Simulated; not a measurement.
# TiNi: one candidate structure, part 2 of 2

Where does TiNi go from the start given, structure listed in a database for this formula (P-1, No. 2)?

DFT PBE, scalar-relativistic, plane waves, PAW. The steps go on from the part before.

### 3 The relaxation

input.yaml

```yaml
crystal:
  lattice:
    - [2.799886, 0.0, 0.0]
    - [-0.001309, 4.1710899291, 0.0]
    - [-0.451859, -0.0090649934, 4.6490631623]
  atoms:
    - { symbol: Ti, position: [0.435392, 0.250447, 0.711678] }
    - { symbol: Ti, position: [0.564608, 0.749553, 0.288322] }
    - { symbol: Ni, position: [0.979041, 0.75054, 0.821953] }
    - { symbol: Ni, position: [0.020959, 0.24946, 0.178047] }
basis:
  ecutwfc: 420
kpoints:
  mp_grid: { grid: [16, 12, 10] }
hamiltonian:
  xc: pbe
scf:
  occupations: { method: gaussian, width: 0.1 }
output:
  forces: true
  stress: true
  eigenvalues: true
  write_density: true
  write_potential: true
  elf: true
  volumetric_format: npy
relax:
  adjacent_minimum: "off"
  f_tol: 0.01
  max_steps: 80
  cell: { stress_tol: 0.05 }
```

Command:

```
$ dft run input.yaml --threads 4 --pin off --max-ram 10240MiB --backend cpu --events-out ev --progress --plain --runs-dir out
```

Output:

```text
Warning: RAYON_NUM_THREADS=4 ignored (pool sized by the plan → 4); use --threads N
Engine: dft, x86_64-unknown-linux-gnu
Pseudopotentials: kind: paw
Pseudopotential: Ti, paw, valence charge 12, recommended cutoff 420 eV (normal), Ti.paw
Pseudopotential: Ni, paw, valence charge 18, recommended cutoff 420 eV (normal), Ni.paw
Functional definition: PBE
  parameter kappa = 0.804
  parameter beta = 0.06672455060314922
  exchange = pbe_x(kappa = kappa, mu = beta*pi^2/3)
  correlation = pbe_c(beta = beta)
Crystal: 4 atoms, lattice volume = 54.294 Å³
Basis set: ecut = 420 eV, 1061 PW (Γ), exchange–correlation on 40×60×64 points (8 copies of the dense FFT grid, shifted against one another)
Bands: 36, of which v1, the nominal top of the filled ones, is band 30 counted from 1 (29 counted from 0)
Symmetry: 2 space group operations
Space group: P-1 (ITA 2), of the structure as read, at distance tolerance 3.8e-5 Å
k-points: 964 of 1920
Non-local potential: Ti, projectors of the file, l = 0: 3, l = 1: 2, l = 2: 3, l = 3: 1
Non-local potential: Ni, projectors of the file, l = 0: 3, l = 1: 2, l = 2: 3, l = 3: 1
PAW form: soft (Blöchl's): semilocal exchange-correlation on the pseudo side does not see the compensation charge
PAW one-centre angular grid: Ti, 590 points (default); XC on 64 Gauss nodes
PAW one-centre angular grid: Ni, 590 points (default); XC on 64 Gauss nodes
Initial density: superposition of atomic densities (neutral atoms: chi_scale 0, normalization atom), corrected by the library's trained network
Initial wavefunctions: pseudopotential atomic-orbital guess
Functional: x = pbe(κ = 0.804, μ = 0.2195149727645171), c = pbe(β = 0.06672455060314922)
SCF iter   1: F=—  HF=-16680.362418 eV  |F-HF|=—  |Δ(HF+E_count)|=         —  Δρ=5.69e-3  dr2=1.08e-2  ethr=1.77e-3  ⟨swp⟩=3.3  Hψ=104657  notcnv=0
preconditioner: auto → Kerker (q_TF=auto, 2.774 Å⁻¹)  [metal: Δε(μ)=0.000 eV  Ē_g=3.700 eV  σ=0.100 eV  W_gap=0.00  n_scr=20 (ndim 8)  ℏωp=26.7 eV  f_vac=0.000  D(μ)=4.51/eV (n_scr^D=50)]
SCF iter   2: F=—  HF=-16680.361001 eV  |F-HF|=—  |Δ(HF+E_count)|=   1.42e-3  Δρ=2.93e-3  dr2=3.91e-3  ethr=1.81e-5  ⟨swp⟩=2.6  Hψ=62883  notcnv=0
SCF iter   3: F=—  HF=-16680.360561 eV  |F-HF|=—  |Δ(HF+E_count)|=   4.40e-4  Δρ=5.85e-4  dr2=3.08e-4  ethr=6.52e-6  ⟨swp⟩=2.2  Hψ=47867  notcnv=0
SCF iter   4: F=—  HF=-16680.360524 eV  |F-HF|=—  |Δ(HF+E_count)|=   3.67e-5  Δρ=1.28e-4  dr2=8.94e-6  ethr=5.14e-7  ⟨swp⟩=2.1  Hψ=47180  notcnv=0
SCF iter   5: F=—  HF=-16680.360570 eV  |F-HF|=—  |Δ(HF+E_count)|=   4.60e-5  Δρ=4.69e-5  dr2=1.03e-6  ethr=1.49e-8  ⟨swp⟩=2.0  Hψ=49676  notcnv=0
SCF iter   6: F=—  HF=-16680.360570 eV  |F-HF|=—  |Δ(HF+E_count)|=   1.06e-7  Δρ=4.47e-5  dr2=7.16e-7  ethr=1.71e-9  ⟨swp⟩=2.7  Hψ=66643  notcnv=0
SCF iter   7: F=-16680.360570 eV  HF=-16680.360570 eV  |F-HF|=6.61e-8  |Δ(HF+E_count)|=   4.55e-8  Δρ=1.40e-5  dr2=4.59e-8  ethr=1.67e-10  ⟨swp⟩=8.0  Hψ=225455  notcnv=0
SCF 1 converged in 7 iterations: F = -16680.360570 eV  dr2 = 4.59e-8
relax step   1: F+E_penalty+E_count = -16680.36056988 eV  Δ(F+E_penalty+E_count) = +0.000e0 eV  max|allowed force component| = 1.536e-1 eV/Å  Δτ_max = 0.0000 Å  P = +0.251 GPa  Ω = 54.294 Å³  (7 SCF iters, dr2 threshold 1.00e-7 eV, accepted)
[... from here on, the SCF cycles and remarks between the steps are left out ...]
relax step   2: F+E_penalty+E_count = -16680.36728756 eV  Δ(F+E_penalty+E_count) = -6.718e-3 eV  max|allowed force component| = 6.960e-2 eV/Å  Δτ_max = 0.0236 Å  P = -0.318 GPa  Ω = 54.665 Å³  energy of the carried Pulay correction = -7.903e-5 eV  (6 SCF iters, dr2 threshold 4.00e-7 eV, accepted)
relax step   3: F+E_penalty+E_count = -16680.37689157 eV  Δ(F+E_penalty+E_count) = -9.604e-3 eV  max|allowed force component| = 9.812e-2 eV/Å  Δτ_max = 0.0261 Å  P = -0.345 GPa  Ω = 54.941 Å³  energy of the carried Pulay correction = -1.375e-4 eV  (7 SCF iters, dr2 threshold 4.00e-7 eV, accepted)
relax step   4: F+E_penalty+E_count = -16680.39365234 eV  Δ(F+E_penalty+E_count) = -1.676e-2 eV  max|allowed force component| = 2.982e-1 eV/Å  Δτ_max = 0.0696 Å  P = +0.288 GPa  Ω = 55.361 Å³  energy of the carried Pulay correction = -2.263e-4 eV  (7 SCF iters, dr2 threshold 4.00e-7 eV, accepted)
relax step   5: F+E_penalty+E_count = -16680.40105330 eV  Δ(F+E_penalty+E_count) = -7.401e-3 eV  max|allowed force component| = 1.051e-1 eV/Å  Δτ_max = 0.0341 Å  P = +0.971 GPa  Ω = 54.790 Å³  energy of the carried Pulay correction = -1.056e-4 eV  (7 SCF iters, dr2 threshold 4.00e-7 eV, accepted)
relax step   6: F+E_penalty+E_count = -16680.39826244 eV  Δ(F+E_penalty+E_count) = +2.791e-3 eV  max|allowed force component| = 2.358e-1 eV/Å  Δτ_max = 0.0581 Å  P = -1.144 GPa  Ω = 55.546 Å³  energy of the carried Pulay correction = -2.650e-4 eV  (6 SCF iters, dr2 threshold 4.00e-7 eV, rejected (line search))
relax step   7: F+E_penalty+E_count = -16680.40681247 eV  Δ(F+E_penalty+E_count) = -5.759e-3 eV  max|allowed force component| = 1.334e-2 eV/Å  Δτ_max = 0.0243 Å  P = -0.198 GPa  Ω = 55.272 Å³  energy of the carried Pulay correction = -2.076e-4 eV  (10 SCF iters, accepted)
relax step   8: F+E_penalty+E_count = -16680.40745641 eV  Δ(F+E_penalty+E_count) = -6.439e-4 eV  max|allowed force component| = 9.634e-3 eV/Å  Δτ_max = 0.0143 Å  P = +0.252 GPa  Ω = 55.145 Å³  energy of the carried Pulay correction = -1.808e-4 eV  (6 SCF iters, dr2 threshold 2.71e-7 eV, accepted)
relax step   9: F+E_penalty+E_count = -16680.40754596 eV  Δ(F+E_penalty+E_count) = -8.955e-5 eV  max|allowed force component| = 3.247e-3 eV/Å  Δτ_max = 0.0022 Å  P = -0.013 GPa  Ω = 55.241 Å³  energy of the carried Pulay correction = -2.009e-4 eV  (6 SCF iters, dr2 threshold 2.61e-7 eV, accepted)
relax step  10: F+E_penalty+E_count = -16680.40755326 eV  Δ(F+E_penalty+E_count) = -7.302e-6 eV  max|allowed force component| = 8.389e-4 eV/Å  Δτ_max = 0.0003 Å  P = +0.000 GPa  Ω = 55.234 Å³  energy of the carried Pulay correction = -1.994e-4 eV  (6 SCF iters, dr2 threshold 7.94e-9 eV, accepted)
relax step  11: F+E_penalty+E_count = -16680.40991893 eV  Δ(F+E_penalty+E_count) = -2.366e-3 eV  max|allowed force component| = 1.163e-3 eV/Å  Δτ_max = 0.0000 Å  P = +0.145 GPa  Ω = 55.234 Å³  stress off target by 3.73e-1 GPa  SCF on the basis re-selected at this cell (its energy is not comparable with the rows above)  (7 SCF iters)
relax step  12: F+E_penalty+E_count = -16680.41052450 eV  Δ(F+E_penalty+E_count) = -6.056e-4 eV  max|allowed force component| = 3.193e-3 eV/Å  Δτ_max = 0.0101 Å  P = +0.028 GPa  Ω = 55.312 Å³  energy of the carried Pulay correction = -1.137e-5 eV  (6 SCF iters, dr2 threshold 3.49e-7 eV, accepted)
relax step  13: F+E_penalty+E_count = -16680.41080130 eV  Δ(F+E_penalty+E_count) = -2.768e-4 eV  max|allowed force component| = 1.981e-2 eV/Å  Δτ_max = 0.0123 Å  P = -0.006 GPa  Ω = 55.339 Å³  energy of the carried Pulay correction = -1.339e-5 eV  (6 SCF iters, dr2 threshold 3.78e-8 eV, accepted)
relax step  14: F+E_penalty+E_count = -16680.41117305 eV  Δ(F+E_penalty+E_count) = -3.717e-4 eV  max|allowed force component| = 1.654e-2 eV/Å  Δτ_max = 0.0127 Å  P = -0.058 GPa  Ω = 55.373 Å³  energy of the carried Pulay correction = -1.642e-5 eV  (6 SCF iters, dr2 threshold 4.18e-8 eV, accepted)
relax step  15: F+E_penalty+E_count = -16680.41144958 eV  Δ(F+E_penalty+E_count) = -2.765e-4 eV  max|allowed force component| = 3.216e-2 eV/Å  Δτ_max = 0.0602 Å  P = -0.084 GPa  Ω = 55.406 Å³  energy of the carried Pulay correction = -4.575e-6 eV  (8 SCF iters, dr2 threshold 1.04e-7 eV, accepted)
relax step  16: F+E_penalty+E_count = -16680.41273084 eV  Δ(F+E_penalty+E_count) = -1.281e-3 eV  max|allowed force component| = 1.870e-2 eV/Å  Δτ_max = 0.0165 Å  P = +0.103 GPa  Ω = 55.335 Å³  energy of the carried Pulay correction = +2.846e-6 eV  (6 SCF iters, dr2 threshold 4.00e-7 eV, accepted)
relax step  17: F+E_penalty+E_count = -16680.41281866 eV  Δ(F+E_penalty+E_count) = -8.782e-5 eV  max|allowed force component| = 1.582e-3 eV/Å  Δτ_max = 0.0055 Å  P = -0.033 GPa  Ω = 55.359 Å³  energy of the carried Pulay correction = -2.739e-6 eV  (6 SCF iters, dr2 threshold 7.04e-8 eV, accepted)
relax step  18: F+E_penalty+E_count = -16680.41280811 eV  Δ(F+E_penalty+E_count) = +1.055e-5 eV  max|allowed force component| = 8.065e-3 eV/Å  Δτ_max = 0.0018 Å  P = +0.057 GPa  Ω = 55.326 Å³  energy of the carried Pulay correction = +4.938e-6 eV  (6 SCF iters, dr2 threshold 1.53e-8 eV, rejected (line search))
relax step  19: F+E_penalty+E_count = -16680.41282561 eV  Δ(F+E_penalty+E_count) = -6.953e-6 eV  max|allowed force component| = 6.706e-4 eV/Å  Δτ_max = 0.0004 Å  P = -0.015 GPa  Ω = 55.356 Å³  energy of the carried Pulay correction = -1.572e-6 eV  (8 SCF iters, accepted)
relax step  20: F+E_penalty+E_count = -16680.41318264 eV  Δ(F+E_penalty+E_count) = -3.570e-4 eV  max|allowed force component| = 6.181e-4 eV/Å  Δτ_max = 0.0000 Å  P = +0.029 GPa  Ω = 55.356 Å³  stress off target by 8.85e-2 GPa  SCF on the basis re-selected at this cell (its energy is not comparable with the rows above)  (7 SCF iters)
relax step  21: F+E_penalty+E_count = -16680.41324597 eV  Δ(F+E_penalty+E_count) = -6.332e-5 eV  max|allowed force component| = 2.518e-4 eV/Å  Δτ_max = 0.0044 Å  P = +0.000 GPa  Ω = 55.369 Å³  energy of the carried Pulay correction = -2.384e-6 eV  (6 SCF iters, dr2 threshold 1.96e-8 eV, accepted)
relax step  22: F+E_penalty+E_count = -16680.41325501 eV  Δ(F+E_penalty+E_count) = -9.044e-6 eV  max|allowed force component| = 4.909e-4 eV/Å  Δτ_max = 0.0026 Å  P = +0.004 GPa  Ω = 55.367 Å³  energy of the carried Pulay correction = -2.075e-6 eV  (7 SCF iters, accepted)
relax step  23: F+E_penalty+E_count = -16680.41325770 eV  Δ(F+E_penalty+E_count) = -2.689e-6 eV  max|allowed force component| = 4.909e-4 eV/Å  Δτ_max = 0.0000 Å  P = +0.004 GPa  Ω = 55.367 Å³  stress off target by 9.14e-3 GPa  SCF on the basis re-selected at this cell (its energy is not comparable with the rows above)  (8 SCF iters)
basis re-selected at this cell: Δ(F+E_penalty+E_count) = -2.689e-6 eV, ΔP = +0.000 GPa vs the last step (what re-selecting the basis moved, of the pressure what is left beyond the Pulay correction that the steps carried, after the strain that the cell walked since its last selection, with what the two solves' SCF thresholds leave and, on support functions, any second-order correction that the steps lacked; it is no measure of the basis error at this ecutwfc). This SCF's stress stands 9.14e-3 GPa from its target on what of the cell is left free (relax.cell.stress_tol is 5.00e-2 GPa) and its largest allowed force component is 4.91e-4 eV/Å (relax.f_tol is 1.00e-2 eV/Å): within both
SCF converged after 8 iterations
Free energy (F): -16680.413258 eV
Harris-Foulkes:  -16680.413258 eV  (|F-HF|=7.28e-12)
Internal energy: -16680.402704 eV  (E = F + TS)
E sigma→0 (E₀):  -16680.407981 eV
Entropy (-TS):   -0.010554 eV (-2.638 meV/atom)
Fermi energy:    15.687971 eV
--- Per-component energies (eV) ---
  E_band       = -938.514580
  E_kinetic    = 1111.346904
  E_local      = -9580.414284  (includes V_loc(G=0)·N_el)
  E_nonlocal   = 1278.348412
  E_hartree    = 4050.598361
  E_xc         = -366.643249
  E_vxc        = -465.374947  (∫ρ·V_xc dr)
  E_paw        = -5349.467448  (= ΣΔE_a)
  E_vpaw       = -1383.618583  (= ΣTr[D̂ρ^β])
  E_aug_tail   = 0.001187  (compensation charges beyond the density's cutoff)
  E_ewald      = -7824.172586
  E_smearing   = -0.010554  (= −TS)
  E_closure    = -0.000000  (closes the sum)
  Σ components = -16680.413258   (vs F -16680.413258, Δ=0.00e0)
--- Forces (eV/Å), atoms counted from 1 ---
  atom   1  Ti     0.00028002     0.00030468     0.00049091
  atom   2  Ti    -0.00028002    -0.00030468    -0.00049091
  atom   3  Ni    -0.00003011     0.00015684     0.00042293
  atom   4  Ni     0.00003011    -0.00015684    -0.00042293
  max |Σ_I F_I| component: 0.00e0 eV/Å
--- Stress (GPa, compression-positive) ---
        0.002573       0.000253       0.000606
        0.000253       0.008110       0.002811
        0.000606       0.002811       0.001212
  P = ⅓ Tr σ = 0.0040 GPa (0.040 kbar)
--- Band table (eV; the first three rows and the last of 964) ---
  k-point 0: bands = ["-87.8958", "-87.8885", "-48.3521", "-48.3049", "-48.2929", "-48.2654", "-48.2247", "-48.2173", "-41.3667", "-41.3342", "-17.6846", "-17.6410", "-17.5639", "-17.4877", "-17.4745", "-17.4430", "8.0620", "11.6657", "11.9542", "12.0784", "12.2643", "13.1375", "13.4545", "13.6389", "13.6880", "13.8559", "14.0256", "14.0785", "15.0596", "15.8500", "16.1816", "16.2627", "17.2838", "17.3456", "17.5976", "17.9342"]
[... 3 lines left out ...]
--- Relaxed structure (20 steps of the walk, 18 accepted, 3 SCFs on fresh bases) ---
  F+E_penalty+E_count = -16680.41325770 eV   max|allowed force component| = 4.909e-4 eV/Å   (the final SCF, on the basis selected at the relaxed cell)
  cell:  # Å, volume = 55.3673 Å³
    - [2.916677619158025, 0.0006128652246889658, -0.3031369298167887]
    - [-0.00045059514454592116, 4.012452727346545, 0.003762608963790353]
    - [-0.9740522726562066, -0.004783325235402806, 4.832251355123911]
  atoms:
    - { symbol: Ti, position: [0.35697507408357676, 0.24998886687230434, 0.7142374071390443] }
    - { symbol: Ti, position: [0.6430249259164231, 0.7500111331276961, 0.2857625928609556] }
    - { symbol: Ni, position: [0.914695180989309, 0.7499921504364028, 0.8295823959136674] }
    - { symbol: Ni, position: [0.08530481901069074, 0.2500078495635973, 0.1704176040863326] }
```

It took 5.3 min on 4 threads of Intel Xeon 6975P-C (Granite Rapids), shared host; peak memory 1.6 GiB.

The steps of the relaxation:

```
step  E - E(step 1) (eV/cell)  largest force component (eV/Å)  pressure (GPa)  volume (Å³)
   1                   0.0000                          0.1536            0.25        54.29
   2                  -0.0067                          0.0696           -0.32        54.66
   3                  -0.0163                          0.0981           -0.34        54.94
   4                  -0.0331                          0.2982            0.29        55.36
   5                  -0.0405                          0.1051            0.97        54.79
   6                  -0.0377                          0.2358           -1.14        55.55
   7                  -0.0462                          0.0133           -0.20        55.27
   8                  -0.0469                          0.0096            0.25        55.15
   9                  -0.0470                          0.0032           -0.01        55.24
  10                  -0.0470                          0.0008            0.00        55.23
  11                  -0.0493                          0.0012            0.15        55.23
  12                  -0.0500                          0.0032            0.03        55.31
  13                  -0.0502                          0.0198           -0.01        55.34
  14                  -0.0506                          0.0165           -0.06        55.37
  15                  -0.0509                          0.0322           -0.08        55.41
  16                  -0.0522                          0.0187            0.10        55.34
  17                  -0.0522                          0.0016           -0.03        55.36
  18                  -0.0522                          0.0081            0.06        55.33
  19                  -0.0523                          0.0007           -0.01        55.36
  20                  -0.0526                          0.0006            0.03        55.36
  21                  -0.0527                          0.0003            0.00        55.37
  22                  -0.0527                          0.0005            0.00        55.37
  23                  -0.0527                          0.0005            0.00        55.37
```

Step 1 is the start. Steps 11, 20, 23 each repeat the geometry before them on a plane-wave basis chosen anew, so the energy can jump there without any move. Steps 6, 18 were tried and not accepted.

|  | before | after | change |
| --- | --- | --- | --- |
| a (Å) | 2.800 | 2.932 | +4.7 % |
| b (Å) | 4.171 | 4.012 | -3.8 % |
| c (Å) | 4.671 | 4.929 | +5.5 % |
| α (°) | 90.11 | 90.00 | -0.1 % |
| β (°) | 95.55 | 107.33 | +12.3 % |
| γ (°) | 90.02 | 90.00 | 0.0 % |
| volume (Å³/atom) | 13.57 | 13.84 | +2.0 % |
| shortest distance (Å) | 2.525 | 2.543 | +0.7 % |
| space group (0.01 Å) | P-1 | Cmcm | changed |

The maps below are laid out on this run's own conventional cell (a, b, c = 2.932, 9.411, 4.012 Å).

Density in a lattice plane of the grid's cell (edges 9.41 and 4.01 Å, at 0.000 of the third edge), which holds Ti and Ni.

Ten even steps from ' ' (0.12 e/Å³) to '@' (57.09 e/Å³):
```
    ..                                          
  ::@@--        ....                            
    ..                                          
                                                
                                            ..  
                              ....        --@@::
                                            ..  
                                                
```
Columns run along the first of these edges and rows up along the second, over one cell in 24 and 8 even steps from the bottom left corner. Atoms in the plane (fractional): Ti at (0.64, 0.25), Ti at (0.36, 0.75), Ni at (0.09, 0.75), Ni at (0.91, 0.25).

ELF in the same plane.

Ten even steps from ' ' (0.05) to '@' (0.72):
```
..::==--::++..==####++  ::====----========++**++
::++@@**::--::@@..  @@::::======++++==....::++==
..::==--::++..==####++  ::====----========++**++
==::::--**##--        ::--::        --##**--::::
..++**++========----====::  ++####==..++::--==::
::==++::....==++++======::::@@  ..@@::--::**@@++
..++**++========----====::  ++####==..++::--==::
==::::--**##--        ::--::        --##**--::::
```
Columns run along the first of these edges and rows up along the second, over one cell in 24 and 8 even steps from the bottom left corner. Atoms in the plane (fractional): Ti at (0.64, 0.25), Ti at (0.36, 0.75), Ni at (0.09, 0.75), Ni at (0.91, 0.25).

Both are smooth fields of the valence electrons: close to the nuclei they are not physical.

The highest ELF values outside the cores: 0.54 beside Ni, off the lines to its neighbours, 1.4 Å from Ni; 0.48 between the atoms, 1.4 Å from Ni.

### 4 Changed: occupations.method tetrahedron, width left out

input.yaml

```yaml
crystal:
  lattice:
    - [2.9166776192, 0.0006128652, -0.3031369298]
    - [-0.0004505951, 4.0124527273, 0.003762609]
    - [-0.9740522727, -0.0047833252, 4.8322513551]
  atoms:
    - { symbol: Ti, position: [0.3569750741, 0.2499888669, 0.7142374071] }
    - { symbol: Ti, position: [0.6430249259, 0.7500111331, 0.2857625929] }
    - { symbol: Ni, position: [0.914695181, 0.7499921504, 0.8295823959] }
    - { symbol: Ni, position: [0.085304819, 0.2500078496, 0.1704176041] }
basis:
  ecutwfc: 420
kpoints:
  mp_grid: { grid: [16, 12, 10] }
hamiltonian:
  xc: pbe
scf:
  occupations: { method: tetrahedron }
output:
  forces: true
  eigenvalues: true
  stress: true
```

Command:

```
$ dft run input.yaml --threads 4 --pin off --max-ram 10240MiB --backend cpu --events-out ev --progress --plain --runs-dir out
```

Output, shortened:

```text
Warning: output.forces, output.stress, relax.cell or npt_langevin: where a Kohn–Sham band that disperses or a degenerate level is filled in part under the method tetrahedron, the forces or the stress that this run publishes need not agree with its energy (scf.occupations.method in the [...]
Warning: RAYON_NUM_THREADS=4 ignored (pool sized by the plan → 4); use --threads N
[...]
[... 3 set-up lines as earlier in the session ...]
[...]
Free energy (F): -16680.408469 eV
[...]
E sigma→0 (E₀):  -16680.408469 eV
Entropy (-TS):   -0.000003 eV (-0.001 meV/atom)
Fermi energy:    15.680529 eV
[...]
--- Forces (eV/Å), atoms counted from 1 ---
  atom   1  Ti     0.00107423     0.00030745     0.00358059
  atom   2  Ti    -0.00107423    -0.00030745    -0.00358059
  atom   3  Ni    -0.00002107     0.00016378    -0.00175330
  atom   4  Ni     0.00002107    -0.00016378     0.00175330
[...]
--- Stress (GPa, compression-positive) ---
       -0.270834       0.000175       0.040109
        0.000175       0.119161       0.002881
        0.040109       0.002881       0.112846
  P = ⅓ Tr σ = -0.0129 GPa (-0.129 kbar)
--- Band table (eV; the first three rows and the last of 964) ---
[...]
```

It took 15 s on 4 threads of Intel Xeon 6975P-C (Granite Rapids), shared host; peak memory 1.5 GiB.

```csv
run,ending,energy change,pressure (GPa),gap (eV),force (eV/Å),cycles,time
step 3,converged,0,0.0,0.00,0.00,-,5.3 min
variant,converged,-0.1 meV/atom (σ→0),0.0,0.00,0.00,10,15 s
```

Changing the smearing leaves the energy as it was (-0.1 meV/atom).

### 5 Results

What follows sums up all 2 parts. Changes of volume or cell count from the first structure of part 1.

Formation energies count from the elements, computed with the same settings in runs not shown here.

```
                          quantity                                                                      value
               cell (conventional)  a = 2.932 Å, b = 9.411 Å, c = 4.012 Å, α = 90.00°, β = 90.00°, γ = 90.00°
                       space group                                                              Cmcm (No. 63)
                            volume                                                              13.84 Å³/atom
                   gap on the mesh                                                               none (metal)
formation energy from the elements                                                             -0.408 eV/atom
```

In words: The structure ended in another space group than at the start: P-1 to Cmcm. With -0.41 eV/atom it lies under the elements, which doesn't yet make it stable against other compounds of them. A spin-polarised run here lost its starting moments, which speaks against magnetism, though one start doesn't rule it out.
